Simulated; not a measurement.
# VMo3S8: a closer look at a trial structure, part 3 of 4

Aim: for this structure of VMo3S8, see whether it has a gap, which orbitals make up the states near it and how charge is shared, tighten the relaxation, test it by its phonons and repeat the electronic structure at other levels of theory.

DFT PBE, scalar-relativistic, plane waves, PAW. The steps go on from the part before.

### 5 A look at that input

The program finished normally. Convergence says nothing about whether the input makes sense.

Look at the input: total_charge is -1. The net charge is not the one intended, so the run treats another number of electrons.

The way back: delete total_charge (the default then holds).

```
    run     ending   energy change  pressure (GPa)  gap (eV)  force (eV/Å)  cycles     time
 step 3  converged               -             0.0      0.00          0.00      42  3.2 min
altered  converged  not comparable            -0.1      0.00          0.10      10     29 s
```

A change of charge puts the total energy on another scale; the largest force goes from 0.00 to 0.10 eV/Å. A charged periodic cell is neutralised by a uniform background, so its energy and pressure also depend on the cell's size.

### 6 Linear response at Γ

Contents of input.yaml:

```yaml
crystal:
  lattice:
    - [3.1919720768, 1.8428859378, 7.4466190579]
    - [-3.1919720768, 1.8428859378, 7.4466190579]
    - [0.0, -3.6857718756, 7.4466190579]
  atoms:
    - { symbol: V, position: [0.5, 0.5, 0.5] }
    - { symbol: Mo, position: [0.5, 0.0, 0.0] }
    - { symbol: Mo, position: [0.0, 0.5, 0.0] }
    - { symbol: Mo, position: [0.0, 0.0, 0.5] }
    - { symbol: S, position: [0.5934841953, 0.1056941338, 0.5934841953] }
    - { symbol: S, position: [0.5934841953, 0.5934841953, 0.1056941338] }
    - { symbol: S, position: [0.1056941338, 0.5934841953, 0.5934841953] }
    - { symbol: S, position: [0.0958778028, 0.0958778028, 0.0958778028] }
    - { symbol: S, position: [0.4065158047, 0.8943058662, 0.4065158047] }
    - { symbol: S, position: [0.4065158047, 0.4065158047, 0.8943058662] }
    - { symbol: S, position: [0.8943058662, 0.4065158047, 0.4065158047] }
    - { symbol: S, position: [0.9041221972, 0.9041221972, 0.9041221972] }
basis:
  ecutwfc: 420
kpoints:
  mp_grid: { grid: [6, 6, 6] }
hamiltonian:
  xc: pbe
scf:
  occupations: { method: fermi_dirac, width: 0.15 }
output:
  eigenvalues: true
phonons:
  method: dfpt
```

Run with:

```bash
> dft run input.yaml --threads 4 --pin off --max-ram 8192MiB --backend cpu --events-out ev --progress --plain --runs-dir out
```

Standard output:

```text
Warning: RAYON_NUM_THREADS=4 ignored (pool sized by the plan → 4); use --threads N
band count auto-derived: 65 (N_el = 103.0; filled up to band 52; 64 by the electrons, moments and atoms)
Engine: dft, x86_64-unknown-linux-gnu
Pseudopotentials: kind: paw
Pseudopotential: V, paw, valence charge 13, recommended cutoff 420 eV (normal), V.paw
Pseudopotential: Mo, paw, valence charge 14, recommended cutoff 420 eV (normal), Mo.paw
Pseudopotential: S, paw, valence charge 6, recommended cutoff 420 eV (normal), S.paw
Functional definition: PBE
  parameter kappa = 0.804
  parameter beta = 0.06672455060314922
  exchange = pbe_x(kappa = kappa, mu = beta*pi^2/3)
  correlation = pbe_c(beta = beta)
Crystal: 12 atoms, lattice volume = 262.826 Å³
Basis set: ecut = 420 eV, 5185 PW (Γ), exchange–correlation on 120×120×120 points (8 copies of the dense FFT grid, shifted against one another)
Bands: 65, of which v1, the nominal top of the filled ones, is band 52 counted from 1 (51 counted from 0)
Symmetry: 12 space group operations
k-points: 112 of 216 (irreducible under 1 space group operation, time reversal used)
Non-local potential: V, projectors of the file, l = 0: 3, l = 1: 2, l = 2: 3, l = 3: 1
Non-local potential: Mo, projectors of the file, l = 0: 3, l = 1: 2, l = 2: 2, l = 3: 1
Non-local potential: S, projectors of the file, l = 0: 2, l = 1: 2, l = 2: 2
PAW form: soft (Blöchl's): semilocal exchange-correlation on the pseudo side does not see the compensation charge
PAW one-centre angular grid: V, 590 points (default); XC on 64 Gauss nodes
PAW one-centre angular grid: Mo, 590 points (default); XC on 64 Gauss nodes
PAW one-centre angular grid: S, 110 points (default); XC on 64 Gauss nodes
Initial density: superposition of atomic densities (neutral atoms: chi_scale 0, normalization atom), corrected by the library's trained network
Initial wavefunctions: pseudopotential atomic-orbital guess
Functional: x = pbe(κ = 0.804, μ = 0.2195149727645171), c = pbe(β = 0.06672455060314922)
SCF iter   1: F=—  HF=-25005.367134 eV  |F-HF|=—  |Δ(HF+E_count)|=         —  Δρ=8.07e-3  dr2=2.36e-1  ethr=1.77e-3  ⟨swp⟩=7.6  Hψ=32099  notcnv=0
preconditioner: auto → LDOS  [metal: Δε(μ)=0.199 eV  Ē_g=7.231 eV  σ=0.150 eV  W_gap=0.29  n_scr=58 (ndim 8)  ℏωp=19.3 eV  f_vac=0.187  D(μ)=4.35/eV (n_scr^D=22)  β→1.0]
SCF iter   2: F=—  HF=-25005.367063 eV  |F-HF|=—  |Δ(HF+E_count)|=   7.15e-5  Δρ=6.53e-3  dr2=1.91e-1  ethr=2.29e-4  ⟨swp⟩=2.8  Hψ=13961  notcnv=0
SCF iter   3: F=—  HF=-25005.353211 eV  |F-HF|=—  |Δ(HF+E_count)|=   1.39e-2  Δρ=1.25e-3  dr2=6.08e-3  ethr=1.86e-4  ⟨swp⟩=2.0  Hψ=7802  notcnv=0
SCF iter   4: F=—  HF=-25005.353043 eV  |F-HF|=—  |Δ(HF+E_count)|=   1.68e-4  Δρ=1.76e-4  dr2=7.03e-5  ethr=5.90e-6  ⟨swp⟩=2.1  Hψ=8953  notcnv=0
SCF iter   5: F=—  HF=-25005.353023 eV  |F-HF|=—  |Δ(HF+E_count)|=   2.05e-5  Δρ=3.65e-5  dr2=3.32e-6  ethr=6.82e-8  ⟨swp⟩=2.0  Hψ=11978  notcnv=0
SCF iter   6: F=—  HF=-25005.352957 eV  |F-HF|=—  |Δ(HF+E_count)|=   6.56e-5  Δρ=1.11e-5  dr2=3.60e-7  ethr=3.23e-9  ⟨swp⟩=2.0  Hψ=13083  notcnv=0
SCF iter   7: F=—  HF=-25005.352957 eV  |F-HF|=—  |Δ(HF+E_count)|=   3.96e-8  Δρ=3.06e-6  dr2=2.59e-8  ethr=3.50e-10  ⟨swp⟩=2.1  Hψ=11350  notcnv=0
SCF iter   8: F=—  HF=-25005.352957 eV  |F-HF|=—  |Δ(HF+E_count)|=   6.96e-9  Δρ=7.50e-7  dr2=1.44e-9  ethr=2.52e-11  ⟨swp⟩=2.0  Hψ=11003  notcnv=0
SCF iter   9: F=—  HF=-25005.352957 eV  |F-HF|=—  |Δ(HF+E_count)|=  1.46e-11  Δρ=2.24e-7  dr2=7.21e-11  ethr=1.40e-12  ⟨swp⟩=2.0  Hψ=11675  notcnv=0
SCF iter  10: F=-25005.352957 eV  HF=-25005.352957 eV  |F-HF|=3.64e-12  |Δ(HF+E_count)|=  3.64e-11  Δρ=5.90e-8  dr2=5.73e-12  ethr=1.00e-12  ⟨swp⟩=6.7  Hψ=35629  notcnv=0
SCF 1 converged in 10 iterations: F = -25005.352957 eV  dr2 = 5.73e-12
DFPT response loops at Γ: preconditioner auto → none (partly filled bands, converged f_vac=0.189); β = 0.50; Broyden in place of MSR1
SCF converged after 10 iterations
Free energy (F): -25005.352957 eV
Harris-Foulkes:  -25005.352957 eV  (|F-HF|=3.64e-12)
Internal energy: -25004.987067 eV  (E = F + TS)
E sigma→0 (E₀):  -25005.170012 eV
Entropy (-TS):   -0.365890 eV (-30.491 meV/atom)
Fermi energy:    7.510266 eV
--- Per-component energies (eV) ---
  E_band       = -998.444726
  E_kinetic    = 2511.390610
  E_local      = -11823.261246  (includes V_loc(G=0)·N_el)
  E_nonlocal   = 608.361953
  E_hartree    = 4961.063951
  E_xc         = -1456.905509
  E_vxc        = -1550.768936  (∫ρ·V_xc dr)
  E_paw        = -15517.010731  (= ΣΔE_a)
  E_vpaw       = -666.295503  (= ΣTr[D̂ρ^β])
  E_aug_tail   = 0.000416  (compensation charges beyond the density's cutoff)
  E_ewald      = -4288.626511
  E_smearing   = -0.365890  (= −TS)
  E_closure    = -0.000000  (closes the sum)
  Σ components = -25005.352957   (vs F -25005.352957, Δ=0.00e0)
--- Band table (eV; the first three rows and the last of 112) ---
  k-point 0: bands = ["-57.2989", "-54.1296", "-54.1027", "-54.1027", "-31.2266", "-31.2266", "-31.0120", "-28.4740", "-28.3486", "-28.3486", "-28.1863", "-28.1567", "-28.1479", "-28.1479", "-28.1017", "-28.1017", "-7.1197", "-5.9474", "-5.6175", "-5.4233", "-5.4233", "-4.8599", "-4.8493", "-4.8493", "0.8924", "0.9448", "0.9448", "1.3913", "2.4302", "2.5022", "2.5022", "2.9090", "3.0647", "3.0647", "3.6509", "3.8155", "3.8155", "4.2157", "4.2157", "4.9389", "4.9389", "4.9693", "5.1515", "5.7578", "5.8268", "5.8268", "6.0559", "6.0559", "6.1392", "6.8898", "6.9474", "6.9474", "7.5179", "7.5179", "8.5330", "8.5330", "8.7249", "9.1848", "9.4051", "9.4051", "10.5997", "10.5997", "10.9335", "10.9335", "11.2167"]
  k-point 1: bands = ["-57.2989", "-54.1280", "-54.1043", "-54.1027", "-31.2264", "-31.2260", "-31.0120", "-28.4579", "-28.3466", "-28.3372", "-28.1946", "-28.1674", "-28.1536", "-28.1514", "-28.1055", "-28.1020", "-7.0136", "-5.9179", "-5.6219", "-5.4431", "-5.3915", "-5.0387", "-4.9024", "-4.8970", "1.0855", "1.1240", "1.2679", "1.5274", "2.3098", "2.3941", "2.3952", "3.1190", "3.2056", "3.2767", "3.5558", "3.6675", "3.8499", "3.9914", "4.2536", "4.8517", "4.8952", "4.9333", "5.0796", "5.1805", "5.3809", "5.8825", "6.0325", "6.2300", "6.4587", "6.6329", "6.6847", "6.9154", "7.7638", "7.8955", "8.5131", "8.5189", "8.6684", "9.0890", "9.1929", "9.3344", "10.2909", "10.5159", "10.6116", "10.7994", "10.9982"]
  k-point 2: bands = ["-57.2989", "-54.1239", "-54.1084", "-54.1027", "-31.2260", "-31.2248", "-31.0120", "-28.4218", "-28.3332", "-28.3062", "-28.2220", "-28.2201", "-28.1560", "-28.1455", "-28.1143", "-28.1024", "-6.7110", "-5.8758", "-5.7569", "-5.4137", "-5.3820", "-5.3022", "-5.0183", "-5.0168", "1.5563", "1.5631", "1.8881", "1.9805", "2.2916", "2.2927", "2.4513", "3.0439", "3.2158", "3.3412", "3.3810", "3.7085", "3.8409", "3.9571", "4.1667", "4.2000", "4.4543", "4.7545", "4.8561", "4.9048", "5.0706", "5.6864", "5.8845", "6.0532", "6.0733", "6.8029", "7.2149", "7.2435", "8.0496", "8.2885", "8.3295", "8.3435", "8.5331", "8.7781", "8.9647", "9.2825", "9.8143", "10.1413", "10.1886", "10.4696", "10.6866"]
  k-point 111: bands = ["-57.2989", "-54.1296", "-54.1027", "-54.1027", "-31.2266", "-31.2266", "-31.0120", "-28.4740", "-28.3485", "-28.3485", "-28.1863", "-28.1567", "-28.1479", "-28.1479", "-28.1017", "-28.1017", "-7.1005", "-5.9803", "-5.6029", "-5.4095", "-5.4095", "-4.8804", "-4.8671", "-4.8671", "0.8777", "0.9268", "0.9268", "1.5613", "2.4609", "2.5328", "2.5328", "3.0170", "3.1536", "3.1536", "3.6473", "3.8123", "3.8123", "4.2189", "4.2189", "4.5666", "4.7544", "4.7544", "4.8201", "5.8496", "5.9031", "5.9031", "6.0677", "6.0677", "6.1523", "6.9491", "6.9491", "7.2411", "7.5278", "7.5278", "8.5330", "8.5330", "8.7248", "9.1570", "9.3588", "9.3588", "10.5995", "10.5995", "10.9034", "10.9034", "11.1776"]
--- Phonons (Γ-DFPT): 8 representative perturbations + reference, on 112 of 216 k-points (Σ response iterations 30) ---
  k mesh reduced under 1 symmetry operation, with k and −k counted as one. Each operation leaves every solved perturbation unchanged. A smaller set is not used because it would not reduce the number of displacements times k-points to solve
  ASR residual: 2.898e-3 → 0.000e0 eV/Å²; symmetrization residual: 3.456e-5 eV/Å²
  ASR residual per site (eV/Å²): 2.64e-3 2.76e-3 2.76e-3 2.90e-3 1.35e-4 1.38e-4 1.35e-4 1.22e-4 1.35e-4 1.38e-4 1.35e-4 1.22e-4
  Γ frequencies (cm⁻¹): -192.75 -130.39 -130.39 0.00 0.00 0.00 112.83 112.83 135.61 135.61 136.03 149.56 197.28 197.28 246.36 246.36 251.18 251.18 259.42 269.11 269.11 280.12 314.83 314.83 319.04 319.04 319.91 322.66 323.45 345.54 345.54 360.53 363.23 363.23 366.76 415.31
  non-analytic LO–TO correction: not included (Born effective charges unavailable; polar crystals: no LO–TO splitting at Γ)
```

Wall time 37 min (4 threads of Intel Xeon at 2.50GHz (Skylake/Cascade Lake), shared host); peak memory 5.4 GiB.

Optical levels at the zone centre, without the three acoustic modes (i: imaginary):

```
cm⁻¹    THz  modes
193i  5.78i      1
130i  3.91i      2
 113   3.38      2
 136   4.07      2
 136   4.08      1
 150   4.48      1
 197   5.91      2
 246   7.39      2
 251   7.53      2
 259   7.78      1
 269   8.07      2
 280   8.40      1
 315   9.44      2
 319   9.56      2
 320   9.59      1
 323   9.67      1
 323   9.70      1
 346  10.36      2
 361  10.81      1
 363  10.89      2
 367  11.00      1
 415  12.45      1
```

(Part 3 of 4 ends here.)
